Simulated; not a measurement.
# CH4GaO radical: one molecule under many settings, part 2 of 2

Gaussian basis; the settings change from run to run. The steps go on from the part before.

**7. wB97X-V/def2-TZVP**

Options: the search for lower states set to full.

The input, in.yaml:

```yaml
crystal:
  periodic: [false, false, false]
  atoms:
    - {symbol: C, position_ang: [-0.826536, 0.551064, -0.249745]}
    - {symbol: Ga, position_ang: [1.056703, 0.055300, -0.742147]}
    - {symbol: O, position_ang: [1.919400, -1.122736, 0.319790]}
    - {symbol: H, position_ang: [-1.428460, -0.361076, -0.251525]}
    - {symbol: H, position_ang: [-1.248469, 1.272482, -0.947014]}
    - {symbol: H, position_ang: [-0.813629, 0.973454, 0.758073]}
    - {symbol: H, position_ang: [1.402191, -1.436488, 1.066868]}
basis:
  gaussian: {orbitals: def2-TZVP}
magnetization: {spin_polarized: true, initial_magnetization: 1}
hamiltonian: {xc: {name: wB97X-V}}
scf: {lower_state_search: full}
output: {forces: true}
```

Launch:

```console
$ dft run in.yaml --threads 2 --pin off --events-out ev --progress --plain --max-ram 32768MiB --backend cpu
```

The program printed:

```text
Functional definition: wB97X-V
  name "wB97X-V"
  cite "Mardirossian & Head-Gordon, Phys. Chem. Chem. Phys. 16, 9904 (2014) doi:10.1039/C3CP54374A"
  cite "Becke, J. Chem. Phys. 107, 8554 (1997) doi:10.1063/1.475007"
  cite "Vydrov & Van Voorhis, J. Chem. Phys. 133, 244103 (2010) doi:10.1063/1.3521275"
  parameter omega = 0.3/bohr
  parameter cx = 0.167
  parameter cx1 = 0.603
  parameter cx2 = 1.194
  parameter css0 = 0.556
  parameter css1 = -0.257
  parameter cos0 = 1.219
  parameter cos1 = -1.850
  parameter b = 6.0
  parameter c = 0.01
  exchange = spin_sum(e_x_unif_sr(omega)*poly(b97_u_x, 1 - cx, cx1, cx2)) + cx*exact_x_sr(omega) + exact_x_lr(omega)
  correlation = spin_sum(e_c_pw_same_spin*poly(b97_u_same, css0, css1))
      + integral(e_c_pw_opposite_spin*poly(b97_u_opposite, cos0, cos1)) + vv10(b, c)
910 factors; their error is unknown
230 factors; integrals over basis functions are off by at most 9.8e-6 eV
mean field evaluation 1: about -55514.7025 eV, gradient 4.5e1 eV
mean field evaluation 2: about -55512.1555 eV, gradient 5.6e1 eV
mean field evaluation 4: about -55522.3341 eV, gradient 1.9e0 eV
mean field evaluation 8: about -55522.3814 eV, gradient 1.4e-1 eV
mean field evaluation 16: about -55522.4989 eV, gradient 2.5e-3 eV
mean field evaluation 32: about -55522.3763 eV, gradient 1.3e-1 eV
mean field evaluation 64: about -55522.4989 eV, gradient 2.9e-4 eV
mean field -55522.49886372 eV, -2040.4141987403 hartree, gradient 7.5e-5 eV, S^2 0.754275; 2 other end points of the search recorded, 0 dependent functions left out
the calculation of the forces begins
reference -55522.49886276 eV, -2040.4141987051 hartree; 25, 24 occupied and 109, 110 virtual orbitals, 910 factors
Total energy: -55522.49886276 eV, -2040.4141987051 hartree
Atom 0 at    -0.826536     0.551064    -0.249745 Å, force     0.135291    -0.040655    -0.029554 eV/Å
Atom 1 at     1.056703     0.055300    -0.742147 Å, force    -0.016741     0.015530    -0.011076 eV/Å
Atom 2 at     1.919400    -1.122736     0.319790 Å, force    -0.000247     0.035056    -0.046682 eV/Å
Atom 3 at    -1.428460    -0.361076    -0.251525 Å, force    -0.042279    -0.022448     0.008532 eV/Å
Atom 4 at    -1.248469     1.272482    -0.947014 Å, force    -0.032978     0.028867    -0.017391 eV/Å
Atom 5 at    -0.813629     0.973454     0.758073 Å, force    -0.024271     0.017983     0.038590 eV/Å
Atom 6 at     1.402191    -1.436488     1.066868 Å, force    -0.018774    -0.034332     0.057581 eV/Å
Dipole moment:    -0.417196     0.137632     0.072201 e Å
```

Wall time 71 s (2 threads, shared host); peak memory 0.5 GiB.

Largest force 0.144 eV/Å, dipole 2.14 D, ⟨S²⟩ 0.754.

**8. revPBE0/pcseg-2**

Set apart from the defaults: multiplicity 4, atoms shaken by 0.08 Å, a point charge of -1.00 e beside it.

The input, in.yaml:

```yaml
crystal:
  periodic: [false, false, false]
  atoms:
    - {symbol: C, position_ang: [-0.892322, 0.494740, -0.268764]}
    - {symbol: Ga, position_ang: [0.948804, 0.129467, -0.679583]}
    - {symbol: O, position_ang: [1.831590, -1.059711, 0.312642]}
    - {symbol: H, position_ang: [-1.446785, -0.375924, -0.210240]}
    - {symbol: H, position_ang: [-1.147937, 1.296199, -1.055264]}
    - {symbol: H, position_ang: [-0.835773, 0.945332, 0.822221]}
    - {symbol: H, position_ang: [1.415564, -1.322510, 1.144990]}
basis:
  gaussian: {orbitals: pcseg-2, point_charges: [{charge: -1.00, position_ang: [5.990, -0.660, 0.605]}]}
magnetization: {spin_polarized: true, initial_magnetization: 3}
hamiltonian: {xc: {name: revPBE0}}
output: {forces: true}
```

Same command.

The program printed:

```text
Functional definition: revPBE0
  name "revPBE0"
  cite "Zhang & Yang, Phys. Rev. Lett. 80, 890 (1998) doi:10.1103/PhysRevLett.80.890"
  cite "Adamo & Barone, J. Chem. Phys. 110, 6158 (1999) doi:10.1063/1.478522"
  cite "Perdew, Burke & Ernzerhof, Phys. Rev. Lett. 77, 3865 (1996) doi:10.1103/PhysRevLett.77.3865"
  parameter a = 0.25
  parameter kappa = 1.245
  parameter beta = 0.06672455060314922
  exchange = (1 - a)*pbe_x(kappa = kappa, mu = beta*pi^2/3) + a*exact_x
  correlation = pbe_c(beta = beta)
926 factors; their error is unknown
mean field evaluation 1: about -55506.6258 eV, gradient 4.5e1 eV
mean field evaluation 2: about -55476.7224 eV, gradient 7.1e1 eV
mean field evaluation 4: about -55517.5199 eV, gradient 9.3e0 eV
mean field evaluation 8: about -55518.0308 eV, gradient 8.4e-1 eV
mean field evaluation 16: about -55518.3822 eV, gradient 2.8e-1 eV
mean field evaluation 32: about -55518.3825 eV, gradient 4.0e-5 eV
mean field -55518.38245128 eV, -2040.2629233734 hartree, gradient 1.5e-6 eV, S^2 3.762916; 4 other end points of the search recorded, 0 dependent functions left out
the calculation of the forces begins
reference -55518.38250110 eV, -2040.2629252042 hartree; 26, 23 occupied and 133, 136 virtual orbitals, 926 factors
Total energy: -55518.38250110 eV, -2040.2629252042 hartree
Atom 0 at    -0.892322     0.494740    -0.268764 Å, force    -1.711026     3.549773     2.983446 eV/Å
Atom 1 at     0.948804     0.129467    -0.679583 Å, force     2.253101     2.042097    -3.439648 eV/Å
Atom 2 at     1.831590    -1.059711     0.312642 Å, force     0.220056    -1.839291     1.720095 eV/Å
Atom 3 at    -1.446785    -0.375924    -0.210240 Å, force    -1.472264    -1.617448    -0.432302 eV/Å
Atom 4 at    -1.147937     1.296199    -1.055264 Å, force     0.548383    -1.478356     1.039228 eV/Å
Atom 5 at    -0.835773     0.945332     0.822221 Å, force    -0.268143    -0.571257    -2.113530 eV/Å
Atom 6 at     1.415564    -1.322510     1.144990 Å, force     0.449953    -0.051902     0.189444 eV/Å
Dipole moment:    -0.237534    -0.170568     0.652794 e Å
```

It took 35 s on 2 threads, shared host; peak memory 0.62 GiB.

Largest force 4.943 eV/Å, dipole 3.44 D, ⟨S²⟩ 3.763.

**9. wPBEh/cc-pVTZ**

This run has atoms shaken by 0.08 Å.

The input, in.yaml:

```yaml
crystal:
  periodic: [false, false, false]
  atoms:
    - {symbol: C, position_ang: [-1.016182, 0.558914, -0.301095]}
    - {symbol: Ga, position_ang: [1.202956, 0.015390, -0.768370]}
    - {symbol: O, position_ang: [1.870510, -1.175149, 0.344347]}
    - {symbol: H, position_ang: [-1.454782, -0.324864, -0.295806]}
    - {symbol: H, position_ang: [-1.200915, 1.217313, -0.974741]}
    - {symbol: H, position_ang: [-0.732302, 1.081571, 0.660426]}
    - {symbol: H, position_ang: [1.502053, -1.363097, 1.007614]}
basis:
  gaussian: {orbitals: cc-pVTZ}
magnetization: {spin_polarized: true, initial_magnetization: 1}
hamiltonian: {xc: {name: wPBEh}}
output: {forces: true}
```

Same command.

The program printed:

```text
Functional definition: wPBEh
  name "wPBEh"
  cite "Heyd, Scuseria & Ernzerhof, J. Chem. Phys. 118, 8207 (2003) doi:10.1063/1.1564060"
  cite "Krukau, Vydrov, Izmaylov & Scuseria, J. Chem. Phys. 125, 224106 (2006) doi:10.1063/1.2404663"
  cite "Heyd & Scuseria, J. Chem. Phys. 120, 7274 (2004) doi:10.1063/1.1668634"
  cite "Ernzerhof & Perdew, J. Chem. Phys. 109, 3313 (1998) doi:10.1063/1.476928"
  cite "Perdew, Burke & Ernzerhof, Phys. Rev. Lett. 77, 3865 (1996) doi:10.1103/PhysRevLett.77.3865"
  parent pbe
  parameter a = 0.25
  parameter omega = 0.11/bohr
  exchange = wpbe_x - a*pbe_x_sr(omega) + a*exact_x_sr(omega)
  correlation = pbe_c
980 factors; their error is unknown
89 factors; integrals over basis functions are off by at most 4.6e-7 eV
mean field evaluation 1: about -55500.7759 eV, gradient 6.3e1 eV
mean field evaluation 2: about -55439.6122 eV, gradient 1.2e2 eV
mean field evaluation 4: about -55515.3219 eV, gradient 1.6e1 eV
mean field evaluation 8: about -55516.6687 eV, gradient 1.6e-1 eV
mean field evaluation 16: about -55516.8615 eV, gradient 4.8e-4 eV
mean field -55516.86145418 eV, -2040.2070277609 hartree, gradient 3.2e-5 eV, S^2 0.764434; 0 other end points of the search recorded, 0 dependent functions left out
the calculation of the forces begins
reference -55516.86149210 eV, -2040.2070291543 hartree; 25, 24 occupied and 134, 135 virtual orbitals, 980 factors
Total energy: -55516.86149210 eV, -2040.2070291543 hartree
Atom 0 at    -1.016182     0.558914    -0.301095 Å, force     5.472611     0.704692     4.911654 eV/Å
Atom 1 at     1.202956     0.015390    -0.768370 Å, force    -1.370391     0.791444    -0.508728 eV/Å
Atom 2 at     1.870510    -1.175149     0.344347 Å, force     8.786193     3.813919   -14.642697 eV/Å
Atom 3 at    -1.454782    -0.324864    -0.295806 Å, force    -2.157120    -3.808771     0.250159 eV/Å
Atom 4 at    -1.200915     1.217313    -0.974741 Å, force    -1.582460     3.938565    -4.520112 eV/Å
Atom 5 at    -0.732302     1.081571     0.660426 Å, force    -0.717559    -0.981696    -0.794686 eV/Å
Atom 6 at     1.502053    -1.363097     1.007614 Å, force    -8.431273    -4.458152    15.304410 eV/Å
Dipole moment:    -0.297577     0.137310     0.081609 e Å
```

Wall time 13 s (2 threads, shared host); peak memory 0.46 GiB.

Largest force 18.033 eV/Å, dipole 1.62 D, ⟨S²⟩ 0.764.

**10. PBE0/x2c-TZVPPall**

Options: charge +1, multiplicity 1, a grid of angular degree 11.

The input, in.yaml:

```yaml
crystal:
  periodic: [false, false, false]
  atoms:
    - {symbol: C, position_ang: [-0.826536, 0.551064, -0.249745]}
    - {symbol: Ga, position_ang: [1.056703, 0.055300, -0.742147]}
    - {symbol: O, position_ang: [1.919400, -1.122736, 0.319790]}
    - {symbol: H, position_ang: [-1.428460, -0.361076, -0.251525]}
    - {symbol: H, position_ang: [-1.248469, 1.272482, -0.947014]}
    - {symbol: H, position_ang: [-0.813629, 0.973454, 0.758073]}
    - {symbol: H, position_ang: [1.402191, -1.436488, 1.066868]}
basis:
  gaussian: {orbitals: x2c-TZVPPall, final_grid: {core_spheres: 5, valence_spheres: 4, degree: 11}}
total_charge: 1
hamiltonian: {xc: {name: PBE0}}
output: {forces: true}
```

Same command.

The program printed:

```text
Functional definition: PBE0
  name "PBE0"
  cite "Adamo & Barone, J. Chem. Phys. 110, 6158 (1999) doi:10.1063/1.478522"
  cite "Perdew, Burke & Ernzerhof, Phys. Rev. Lett. 77, 3865 (1996) doi:10.1103/PhysRevLett.77.3865"
  parent pbe
  parameter a = 0.25
  parameter kappa = 0.804
  parameter beta = 0.06672455060314922
  exchange = (1 - a)*pbe_x(kappa = kappa, mu = beta*pi^2/3) + a*exact_x
  correlation = pbe_c(beta = beta)
972 factors; their error is unknown
mean field evaluation 1: about -56005.8339 eV, gradient 1.1e2 eV
mean field evaluation 2: about -55869.6422 eV, gradient 2.1e2 eV
mean field evaluation 4: about -56027.2942 eV, gradient 2.7e1 eV
mean field evaluation 8: about -56029.2239 eV, gradient 1.3e-1 eV
mean field evaluation 16: about -56029.4027 eV, gradient 3.8e-3 eV
mean field -56029.40267790 eV, -2059.0425703198 hartree, gradient 2.6e-5 eV, S^2 0.000000; 0 other end points of the search recorded, 0 dependent functions left out
the calculation of the forces begins
reference -56029.40270332 eV, -2059.0425712538 hartree; 24, 24 occupied and 142, 142 virtual orbitals, 972 factors
Total energy: -56029.40270332 eV, -2059.0425712538 hartree
Relativity: scalar
Atom 0 at    -0.826536     0.551064    -0.249745 Å, force    -0.552625     0.927484    -0.909906 eV/Å
Atom 1 at     1.056703     0.055300    -0.742147 Å, force    -0.630606    -1.869722     2.927397 eV/Å
Atom 2 at     1.919400    -1.122736     0.319790 Å, force     0.322769     1.241554    -1.888556 eV/Å
Atom 3 at    -1.428460    -0.361076    -0.251525 Å, force     0.483873    -0.302776    -0.270664 eV/Å
Atom 4 at    -1.248469     1.272482    -0.947014 Å, force     0.012110    -0.039907     0.042575 eV/Å
Atom 5 at    -0.813629     0.973454     0.758073 Å, force     0.636041     0.016100    -0.034042 eV/Å
Atom 6 at     1.402191    -1.436488     1.066868 Å, force    -0.271563     0.027267     0.133196 eV/Å
Dipole moment:    -0.484078     0.394671    -0.235287 e Å
```

Run time: 5 s. Hardware: 2 threads, shared host.

Largest force 3.530 eV/Å.

**11. The runs in one table**

```csv
level,charge,multiplicity,geometry,functions,energy (eV),time
PBE-QIDH/def2-SVP,0,2,shaken,80,-55908.015,14 s
PBE0/6-31G,0,2,relaxed,55,-55506.699,4.1 s
RPBE/cc-pVTZ,0,2,relaxed,159,-55938.189,6.5 s
r2SCANh/cc-pVTZ-DK,0,2,relaxed,159,-56045.095,17 s
rPW86-PBE/aug-cc-pVDZ,-1,1,relaxed,118,-55966.809,15 s
wB97X-V/def2-TZVP,0,2,relaxed,134,-55522.499,71 s
revPBE0/pcseg-2,0,4,"shaken, point charge",159,-55518.383,35 s
wPBEh/cc-pVTZ,0,2,shaken,159,-55516.861,13 s
PBE0/x2c-TZVPPall,1,1,relaxed,166,-56029.403,5 s
```

**12. Summary of results**

The summary covers parts 1 to 2.

```
                                         quantity                    value
                                             runs                        9
                                         quickest        PBE0/6-31G, 4.1 s
                                          slowest  wB97X-V/def2-TZVP, 71 s
spread of total energies, same state and geometry                 538.4 eV
                  dipole, same state and geometry           2.08 to 2.63 D
```

Run time spans a factor of 17, from PBE0/6-31G to wB97X-V/def2-TZVP. The jobs differ in tasks and options as well as level. The totals spread over 538 eV; they can't be compared across methods or bases. Some of these runs are scalar-relativistic and others not, which shifts the totals of all-electron atoms past neon by eV; core potentials, where a basis has them, take the core out of the total altogether. At the PBE0-D4/def2-TZVP geometry and in the same state, runs without warnings or point charges leave forces up to 0.83 eV/Å (PBE0/6-31G), against 18.0 eV/Å where the atoms were moved. At that geometry and state the dipole changes by 26 % between the lowest and highest value.
